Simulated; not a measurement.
**Al2Ru: a stacking-fault curve**

Aim: for Al2Ru, slide the crystal rigidly across a (0 0 1) plane.

Computed with an electronic-structure code (DFT PBEsol, scalar-relativistic, plane waves, PAW, unless a step's input says otherwise).

3 further runs of the same task are left out: 3 set aside as unsound or not needed. Runs told in other sessions of the task aren't counted.

### 1 Starting point

It takes space group I4/mmm (No. 139, tetragonal). The conventional cell has a = 3.121 Å, b = 3.121 Å, c = 8.423 Å, α = 90.00°, β = 90.00°, γ = 90.00°. Around Al (site symmetry 4mm) lie 5 Ru at 2.58 to 2.87 Å and 5 Al at 2.68 to 2.69 Å. Around Ru (site symmetry 4/mmm) lie 10 Al at 2.58 to 2.87 Å.

As a file:

```
Al Ru
1.0
    -3.12136    0.00000    0.00000
     0.00000   -3.12136    0.00000
     0.00000    0.00000   16.84621
Al Ru
8 4
Direct
  0.50000 0.50000 0.57954
  0.00000 0.00000 0.32954
  0.50000 0.50000 0.07954
  0.00000 0.00000 0.82954
  0.00000 0.00000 0.17046
  0.50000 0.50000 0.92046
  0.00000 0.00000 0.67046
  0.50000 0.50000 0.42046
  0.00000 0.00000 0.50000
  0.50000 0.50000 0.25000
  0.00000 0.00000 0.00000
  0.50000 0.50000 0.75000
```

It goes back to an entry of the Materials Project, which need not be the stable form.

It is built from the cell relaxed beforehand with the same method (13.68 Å³/atom).

### 2 The reference cell

The cell is repeated 4 times, 12 atoms in all. Reference values: F = -27470.2968 eV; pressure 0.00 GPa; largest force 0.003 eV/Å; gap on the mesh none (metal). It was computed beforehand with the settings of the runs below.

### 3 The scan: a stacking-fault curve

The cut lies on the cell's a–b face, a (0 0 1) plane of area 9.74 Å², between layers 1.34 Å apart (Al below, Ru above); the cell is 16.8 Å thick. Vector c is tilted by f times 1·a − 1·b (length 4.414 Å) with the atoms' Cartesian places fixed: one unrelaxed fault per cell.

### 4 At f = 0.167

Contents of input.yaml:

```yaml
crystal:
  lattice:
    - [-3.121357764, 0.0, 0.0]
    - [0.0, -3.121357764, 0.0]
    - [-0.5203303393, 0.5203303393, 16.8462082954]
  atoms:
    - { symbol: Al, position: [0.4384396835, 0.5615603165, 0.3692880412] }
    - { symbol: Al, position: [0.9801146835, 1.0198853165, 0.1192880412] }
    - { symbol: Al, position: [0.3550896835, 0.6449103165, 0.8692880412] }
    - { symbol: Al, position: [0.8967646835, 1.1032353165, 0.6192880412] }
    - { symbol: Al, position: [-0.1600673335, 0.1600673335, 0.9602119588] }
    - { symbol: Al, position: [0.3816076665, 0.6183923335, 0.7102119588] }
    - { symbol: Al, position: [-0.0767173335, 0.0767173335, 0.4602119588] }
    - { symbol: Al, position: [0.4649576665, 0.5350423335, 0.2102119588] }
    - { symbol: Ru, position: [-0.048301325, 0.048301325, 0.28975] }
    - { symbol: Ru, position: [0.493373675, 0.506626325, 0.03975] }
    - { symbol: Ru, position: [-0.131651325, 0.131651325, 0.78975] }
    - { symbol: Ru, position: [0.410023675, 0.589976325, 0.53975] }
basis:
  ecutwfc: 420
kpoints:
  mp_grid: { grid: [15, 15, 3] }
hamiltonian:
  xc: pbesol
scf:
  occupations: { method: gaussian, width: 0.15 }
output:
  forces: true
  stress: true
  eigenvalues: true
```

The run is started by

```console
> dft run input.yaml --threads 2 --pin off --max-ram 5120MiB --backend cpu --events-out ev --progress --plain --runs-dir out
```

Log:

```text
Warning: RAYON_NUM_THREADS=2 ignored (pool sized by the plan → 2); use --threads N
Engine: dft, x86_64-unknown-linux-gnu
Pseudopotentials: kind: paw
Pseudopotential: Al, paw, valence charge 3, recommended cutoff 420 eV (normal), Al.paw
Pseudopotential: Ru, paw, valence charge 16, recommended cutoff 420 eV (normal), Ru.paw
Functional definition: PBEsol
  exchange = pbesol_x
  correlation = pbesol_c
Crystal: 12 atoms, lattice volume = 164.130 Å³
Basis set: ecut = 420 eV, 3235 PW (Γ), exchange–correlation on 48×48×240 points (8 copies of the dense FFT grid, shifted against one another)
Bands: 56, of which v1, the nominal top of the filled ones, is band 44 counted from 1 (43 counted from 0)
Symmetry: 2 space group operations
Space group: Cm (ITA 8), of the structure as read, at distance tolerance 5.5e-5 Å
k-points: 184 of 675 (time reversal used)
Non-local potential: Al, projectors of the file, l = 0: 2, l = 1: 2, l = 2: 1
Non-local potential: Ru, projectors of the file, l = 0: 3, l = 1: 2, l = 2: 2, l = 3: 1
PAW form: soft (Blöchl's): semilocal exchange-correlation on the pseudo side does not see the compensation charge
PAW frozen core: Al, regenerated for the run's functional, and the local potential with it (the file was generated under x = pbe(κ = 0.804, μ = 0.2195149727645171), c = pbe(β = 0.06672455060314922))
PAW frozen core: Ru, regenerated for the run's functional, and the local potential with it (the file was generated under x = pbe(κ = 0.804, μ = 0.2195149727645171), c = pbe(β = 0.06672455060314922))
PAW one-centre angular grid: Al, 110 points (default); XC on 64 Gauss nodes
PAW one-centre angular grid: Ru, 590 points (default); XC on 64 Gauss nodes
Initial density: superposition of atomic densities (neutral atoms: chi_scale 0, normalization atom), corrected by the library's trained network
Initial wavefunctions: pseudopotential atomic-orbital guess
Functional: x = pbesol(κ = 0.804, μ = 0.12345679012345678), c = pbesol(β = 0.046)
SCF iter   1: F=—  HF=-27468.295255 eV  |F-HF|=—  |Δ(HF+E_count)|=         —  Δρ=7.95e-3  dr2=1.41e-1  ethr=1.77e-3  ⟨swp⟩=7.2  Hψ=41412  notcnv=0
preconditioner: auto → Kerker (q_TF=auto, 2.459 Å⁻¹)  [metal: Δε(μ)=0.024 eV  Ē_g=6.604 eV  σ=0.150 eV  W_gap=0.09  n_scr=40 (ndim 8)  ℏωp=21.7 eV  f_vac=0.000  D(μ)=1.20/eV (n_scr^D=6)]
SCF iter   2: F=—  HF=-27468.275929 eV  |F-HF|=—  |Δ(HF+E_count)|=   1.93e-2  Δρ=3.50e-3  dr2=3.77e-2  ethr=1.60e-4  ⟨swp⟩=1.0  Hψ=11960  notcnv=0
SCF iter   3: F=—  HF=-27468.270844 eV  |F-HF|=—  |Δ(HF+E_count)|=   5.08e-3  Δρ=7.50e-4  dr2=6.56e-3  ethr=4.28e-5  ⟨swp⟩=2.5  Hψ=13348  notcnv=0
SCF iter   4: F=—  HF=-27468.270337 eV  |F-HF|=—  |Δ(HF+E_count)|=   5.08e-4  Δρ=2.25e-4  dr2=1.64e-3  ethr=7.46e-6  ⟨swp⟩=1.0  Hψ=9642  notcnv=0
SCF iter   5: F=—  HF=-27468.270265 eV  |F-HF|=—  |Δ(HF+E_count)|=   7.22e-5  Δρ=1.27e-4  dr2=3.10e-4  ethr=1.86e-6  ⟨swp⟩=1.0  Hψ=9642  notcnv=0
SCF iter   6: F=—  HF=-27468.270242 eV  |F-HF|=—  |Δ(HF+E_count)|=   2.23e-5  Δρ=4.69e-5  dr2=1.84e-5  ethr=3.52e-7  ⟨swp⟩=1.5  Hψ=9767  notcnv=0
SCF iter   7: F=—  HF=-27468.270320 eV  |F-HF|=—  |Δ(HF+E_count)|=   7.73e-5  Δρ=1.37e-5  dr2=7.59e-7  ethr=2.09e-8  ⟨swp⟩=1.9  Hψ=13649  notcnv=0
SCF iter   8: F=-27468.270319 eV  HF=-27468.270319 eV  |F-HF|=8.29e-8  |Δ(HF+E_count)|=   1.12e-7  Δρ=4.34e-6  dr2=9.26e-8  ethr=1.14e-10  ⟨swp⟩=8.8  Hψ=50204  notcnv=0
SCF 1 converged in 8 iterations: F = -27468.270319 eV  dr2 = 9.26e-8
SCF converged after 8 iterations
Free energy (F): -27468.270319 eV
Harris-Foulkes:  -27468.270319 eV  (|F-HF|=8.29e-8)
Internal energy: -27468.252438 eV  (E = F + TS)
E sigma→0 (E₀):  -27468.261379 eV
Entropy (-TS):   -0.017881 eV (-1.490 meV/atom)
Fermi energy:    14.038760 eV
--- Per-component energies (eV) ---
  E_band       = -580.089473
  E_kinetic    = 2272.741090
  E_local      = -8607.726219  (includes V_loc(G=0)·N_el)
  E_nonlocal   = 1467.596112
  E_hartree    = 3208.313983
  E_xc         = -1085.685693
  E_vxc        = -1204.199048  (∫ρ·V_xc dr)
  E_paw        = -17241.071185  (= ΣΔE_a)
  E_vpaw       = -925.137825  (= ΣTr[D̂ρ^β])
  E_aug_tail   = -0.000779  (compensation charges beyond the density's cutoff)
  E_ewald      = -7483.586044
  E_core_change = 1.166296  (= ΣΔE_core)
  E_smearing   = -0.017881  (= −TS)
  E_closure    = -0.000000  (closes the sum)
  Σ components = -27468.270319   (vs F -27468.270319, Δ=0.00e0)
--- Forces (eV/Å), atoms counted from 1 ---
  atom   1  Al    -0.00351233     0.00351233    -0.01707169
  atom   2  Al     0.16018149    -0.16018149    -0.33864725
  atom   3  Al    -0.25144097     0.25144097    -0.09087245
  atom   4  Al     0.01271487    -0.01271487    -0.01509903
  atom   5  Al    -4.34827413     4.34827413    -4.73682636
  atom   6  Al    -0.02738212     0.02738212    -0.01312905
  atom   7  Al     0.00265537    -0.00265537     0.00889385
  atom   8  Al    -0.04184547     0.04184547     0.06460182
  atom   9  Ru    -0.01866818     0.01866818     0.02715484
  atom  10  Ru     4.82993686    -4.82993686     5.14074165
  atom  11  Ru    -0.33392508     0.33392508    -0.02579757
  atom  12  Ru     0.01957655    -0.01957655    -0.00388749
  max |Σ_I F_I| component: 6.13e-5 eV/Å
--- Stress (GPa, compression-positive) ---
        3.663230      -3.797093       7.721130
       -3.797093       3.663230      -7.721130
        7.721129      -7.721129       6.422985
  P = ⅓ Tr σ = 4.5831 GPa (45.831 kbar)
--- Band table (eV; the first three rows and the last of 184) ---
  k-point 0: bands = ["-58.4731", "-58.4649", "-58.4622", "-58.3204", "-28.5985", "-28.5180", "-28.5178", "-28.5100", "-28.5094", "-28.5094", "-28.5088", "-28.4459", "-28.4388", "-28.4376", "-28.3197", "-28.2774", "3.1274", "3.6573", "3.7219", "4.9570", "5.6603", "7.4066", "7.4895", "8.6124", "9.9405", "10.0654", "10.1157", "10.1793", "11.2797", "11.5531", "11.7006", "11.8729", "12.0615", "12.1004", "12.1546", "12.2167", "12.2475", "12.2778", "12.4176", "12.4573", "13.0789", "13.0900", "13.0998", "13.2685", "16.3574", "17.2500", "17.2845", "17.8822", "17.9229", "18.0643", "18.2220", "18.2787", "18.6112", "18.7422", "19.2739", "19.3283"]
  k-point 1: bands = ["-58.4731", "-58.4649", "-58.4622", "-58.3204", "-28.5985", "-28.5180", "-28.5178", "-28.5100", "-28.5094", "-28.5094", "-28.5088", "-28.4459", "-28.4388", "-28.4376", "-28.3197", "-28.2774", "3.1886", "3.3832", "4.1045", "4.5999", "6.0819", "6.7650", "8.0451", "8.4647", "9.9412", "10.0596", "10.1241", "10.1758", "11.2895", "11.5008", "11.7541", "11.9166", "12.0755", "12.0784", "12.1039", "12.1593", "12.2657", "12.3418", "12.4096", "12.4337", "13.0789", "13.0900", "13.0998", "13.2684", "16.5929", "17.2094", "17.3209", "17.4163", "17.6567", "17.8177", "18.4488", "18.7314", "18.8727", "18.9826", "19.1601", "19.4614"]
  k-point 2: bands = ["-58.4727", "-58.4645", "-58.4618", "-58.3200", "-28.5997", "-28.5237", "-28.5174", "-28.5152", "-28.5152", "-28.5089", "-28.5088", "-28.4453", "-28.4382", "-28.4371", "-28.3225", "-28.2781", "3.2007", "3.7251", "3.7946", "5.0083", "5.7425", "7.4599", "7.5559", "8.6755", "9.9653", "10.0864", "10.1388", "10.2093", "11.2498", "11.4758", "11.5671", "11.6154", "11.9392", "12.1118", "12.2087", "12.2465", "12.2868", "12.3761", "12.4453", "12.5770", "12.9847", "12.9933", "13.0010", "13.1929", "16.3167", "16.7600", "17.3043", "17.3861", "17.5980", "18.0166", "18.1674", "18.2826", "18.3588", "18.6045", "19.5245", "19.6551"]
  k-point 183: bands = ["-58.4559", "-58.4477", "-58.4449", "-58.3032", "-28.6664", "-28.6344", "-28.6343", "-28.6266", "-28.6259", "-28.6258", "-28.6243", "-28.4386", "-28.4196", "-28.4127", "-28.4126", "-28.3016", "7.4878", "7.5134", "7.5335", "7.8189", "8.8989", "9.0223", "9.0326", "9.1755", "9.5144", "9.7043", "9.8278", "10.1361", "10.6033", "10.7298", "10.8463", "10.8748", "11.0999", "11.3116", "11.7293", "11.7637", "12.5663", "12.8291", "12.9096", "12.9829", "13.3091", "13.3157", "13.4115", "13.8692", "14.2796", "14.2958", "14.3975", "14.4989", "15.2959", "15.5235", "15.6872", "15.8404", "16.2771", "16.3286", "16.6621", "16.9406"]
```

Wall time 54 s (2 threads of Intel Xeon Platinum 8488C (Sapphire Rapids), shared host); peak memory 1.3 GiB.

### 5 Point f = 0.333

Contents of input.yaml:

```yaml
crystal:
  lattice:
    - [-3.121357764, 0.0, 0.0]
    - [0.0, -3.121357764, 0.0]
    - [-1.0403485427, 1.0403485427, 16.8462082954]
  atoms:
    - { symbol: Al, position: [0.3769162959, 0.6230837041, 0.3692880412] }
    - { symbol: Al, position: [0.9602412959, 1.0397587041, 0.1192880412] }
    - { symbol: Al, position: [0.2102662959, 0.7897337041, 0.8692880412] }
    - { symbol: Al, position: [0.7935912959, 1.2064087041, 0.6192880412] }
    - { symbol: Al, position: [-0.3200386459, 0.3200386459, 0.9602119588] }
    - { symbol: Al, position: [0.2632863541, 0.7367136459, 0.7102119588] }
    - { symbol: Al, position: [-0.1533886459, 0.1533886459, 0.4602119588] }
    - { symbol: Al, position: [0.4299363541, 0.5700636459, 0.2102119588] }
    - { symbol: Ru, position: [-0.096573675, 0.096573675, 0.28975] }
    - { symbol: Ru, position: [0.486751325, 0.513248675, 0.03975] }
    - { symbol: Ru, position: [-0.263223675, 0.263223675, 0.78975] }
    - { symbol: Ru, position: [0.320101325, 0.679898675, 0.53975] }
basis:
  ecutwfc: 420
kpoints:
  mp_grid: { grid: [15, 15, 3] }
hamiltonian:
  xc: pbesol
scf:
  occupations: { method: gaussian, width: 0.15 }
output:
  forces: true
  stress: true
  eigenvalues: true
```

The run is started by

```console
> dft run input.yaml --threads 2 --pin off --max-ram 5120MiB --backend cpu --events-out ev --progress --plain --runs-dir out
```

Log:

```text
[... 35 lines left out ...]
SCF 1 converged in 10 iterations: F = -27457.219802 eV  dr2 = 1.69e-8
SCF converged after 10 iterations
Free energy (F): -27457.219802 eV
Harris-Foulkes:  -27457.219803 eV  (|F-HF|=1.61e-8)
Internal energy: -27457.159721 eV  (E = F + TS)
E sigma→0 (E₀):  -27457.189762 eV
Entropy (-TS):   -0.060081 eV (-5.007 meV/atom)
Fermi energy:    14.064563 eV
--- Per-component energies (eV) ---
  E_band       = -579.412327
  E_kinetic    = 2289.769554
  E_local      = -8723.520501  (includes V_loc(G=0)·N_el)
  E_nonlocal   = 1482.281570
  E_hartree    = 3255.973687
  E_xc         = -1087.403079
  E_vxc        = -1206.071075  (∫ρ·V_xc dr)
  E_paw        = -17247.934913  (= ΣΔE_a)
  E_vpaw       = -933.819726  (= ΣTr[D̂ρ^β])
  E_aug_tail   = -0.000786  (compensation charges beyond the density's cutoff)
  E_ewald      = -7427.491549
  E_core_change = 1.166296  (= ΣΔE_core)
  E_smearing   = -0.060081  (= −TS)
  E_closure    = -0.000000  (closes the sum)
  Σ components = -27457.219802   (vs F -27457.219802, Δ=0.00e0)
--- Forces (eV/Å), atoms counted from 1 ---
  atom   1  Al    -0.00469185     0.00469185    -0.01844737
  atom   2  Al     0.15970147    -0.15970147    -1.05568867
  atom   3  Al    -0.28841435     0.28841435    -0.40809930
  atom   4  Al     0.00992198    -0.00992198    -0.02596099
  atom   5  Al   -16.16466878    16.16466878   -39.21594309
  atom   6  Al    -0.02444452     0.02444452     0.01232969
  atom   7  Al     0.00327790    -0.00327790     0.02902318
  atom   8  Al    -0.07340237     0.07340237     0.17849656
  atom   9  Ru    -0.08438406     0.08438406    -0.00877453
  atom  10  Ru    16.66840831   -16.66840831    40.75318524
  atom  11  Ru    -0.23061240     0.23061240    -0.20493977
  atom  12  Ru     0.02931747    -0.02931747    -0.03516293
  max |Σ_I F_I| component: 1.80e-5 eV/Å
--- Stress (GPa, compression-positive) ---
        7.991946      -7.803998      22.454565
       -7.803998       7.991946     -22.454565
       22.454566     -22.454566      52.020167
  P = ⅓ Tr σ = 22.6680 GPa (226.680 kbar)
--- Band table (eV; the first three rows and the last of 184) ---
  k-point 0: bands = ["-58.4945", "-58.4858", "-58.4250", "-58.0550", "-28.9879", "-28.5356", "-28.5337", "-28.5281", "-28.5278", "-28.4859", "-28.4740", "-28.4720", "-28.4693", "-28.4226", "-27.9557", "-27.9326", "3.1057", "3.5773", "3.7925", "4.8844", "5.7864", "7.3742", "7.6334", "8.6359", "9.9627", "10.0411", "10.0977", "10.1549", "11.0044", "11.5047", "11.5889", "11.6799", "11.9016", "12.0577", "12.0594", "12.1946", "12.2153", "12.3607", "12.3698", "12.4231", "13.0556", "13.0714", "13.0957", "13.6185", "16.2233", "17.2812", "17.3120", "17.5547", "17.6084", "18.0724", "18.3166", "18.4732", "18.7670", "18.8447", "19.0580", "19.2671"]
  k-point 1: bands = ["-58.4945", "-58.4858", "-58.4250", "-58.0550", "-28.9878", "-28.5356", "-28.5337", "-28.5281", "-28.5278", "-28.4859", "-28.4740", "-28.4720", "-28.4693", "-28.4226", "-27.9557", "-27.9326", "3.1549", "3.3829", "4.0884", "4.5942", "6.1358", "6.8483", "8.0762", "8.5118", "9.9626", "10.0414", "10.0978", "10.1548", "11.0051", "11.4462", "11.6796", "11.6998", "11.8538", "12.0586", "12.0648", "12.1926", "12.2052", "12.3341", "12.3748", "12.4289", "13.0557", "13.0714", "13.0957", "13.6191", "16.4662", "17.1852", "17.2101", "17.3078", "17.7188", "17.8385", "18.3257", "18.5136", "18.7063", "19.0490", "19.2026", "19.4514"]
  k-point 2: bands = ["-58.4941", "-58.4854", "-58.4246", "-58.0547", "-28.9879", "-28.5406", "-28.5340", "-28.5338", "-28.5274", "-28.4853", "-28.4789", "-28.4723", "-28.4687", "-28.4220", "-27.9581", "-27.9350", "3.1790", "3.6457", "3.8638", "4.9350", "5.8687", "7.4266", "7.7023", "8.6961", "9.9814", "10.0617", "10.1203", "10.1842", "10.9787", "11.4196", "11.4761", "11.5342", "11.7683", "12.0624", "12.0867", "12.2132", "12.2542", "12.3137", "12.3816", "12.6620", "12.9602", "12.9741", "12.9962", "13.5492", "16.1956", "16.7567", "17.0326", "17.4173", "17.6575", "17.7984", "18.0666", "18.2453", "18.3903", "18.8408", "19.3787", "19.4634"]
  k-point 183: bands = ["-58.4773", "-58.4685", "-58.4076", "-58.0383", "-28.9926", "-28.6523", "-28.6505", "-28.6447", "-28.6444", "-28.5907", "-28.5892", "-28.4596", "-28.4431", "-28.3967", "-28.0517", "-28.0432", "7.4436", "7.4612", "7.4901", "8.3467", "8.8370", "8.9228", "9.0617", "9.0850", "9.5471", "9.5728", "9.8380", "10.0463", "10.4023", "10.6228", "10.7675", "10.9490", "11.0013", "11.2327", "11.6817", "11.8520", "12.4817", "12.7619", "12.7625", "12.9454", "13.2635", "13.4082", "13.4163", "14.2690", "14.2806", "14.3023", "14.4358", "14.5783", "14.7977", "15.4962", "15.6675", "15.7984", "16.0034", "16.1958", "16.6826", "16.9058"]
```

Run time: 60 s. Hardware: 2 threads of Intel Xeon Platinum 8488C (Sapphire Rapids), shared host; peak memory 1.3 GiB.

(Part 1 of 2 ends here.)
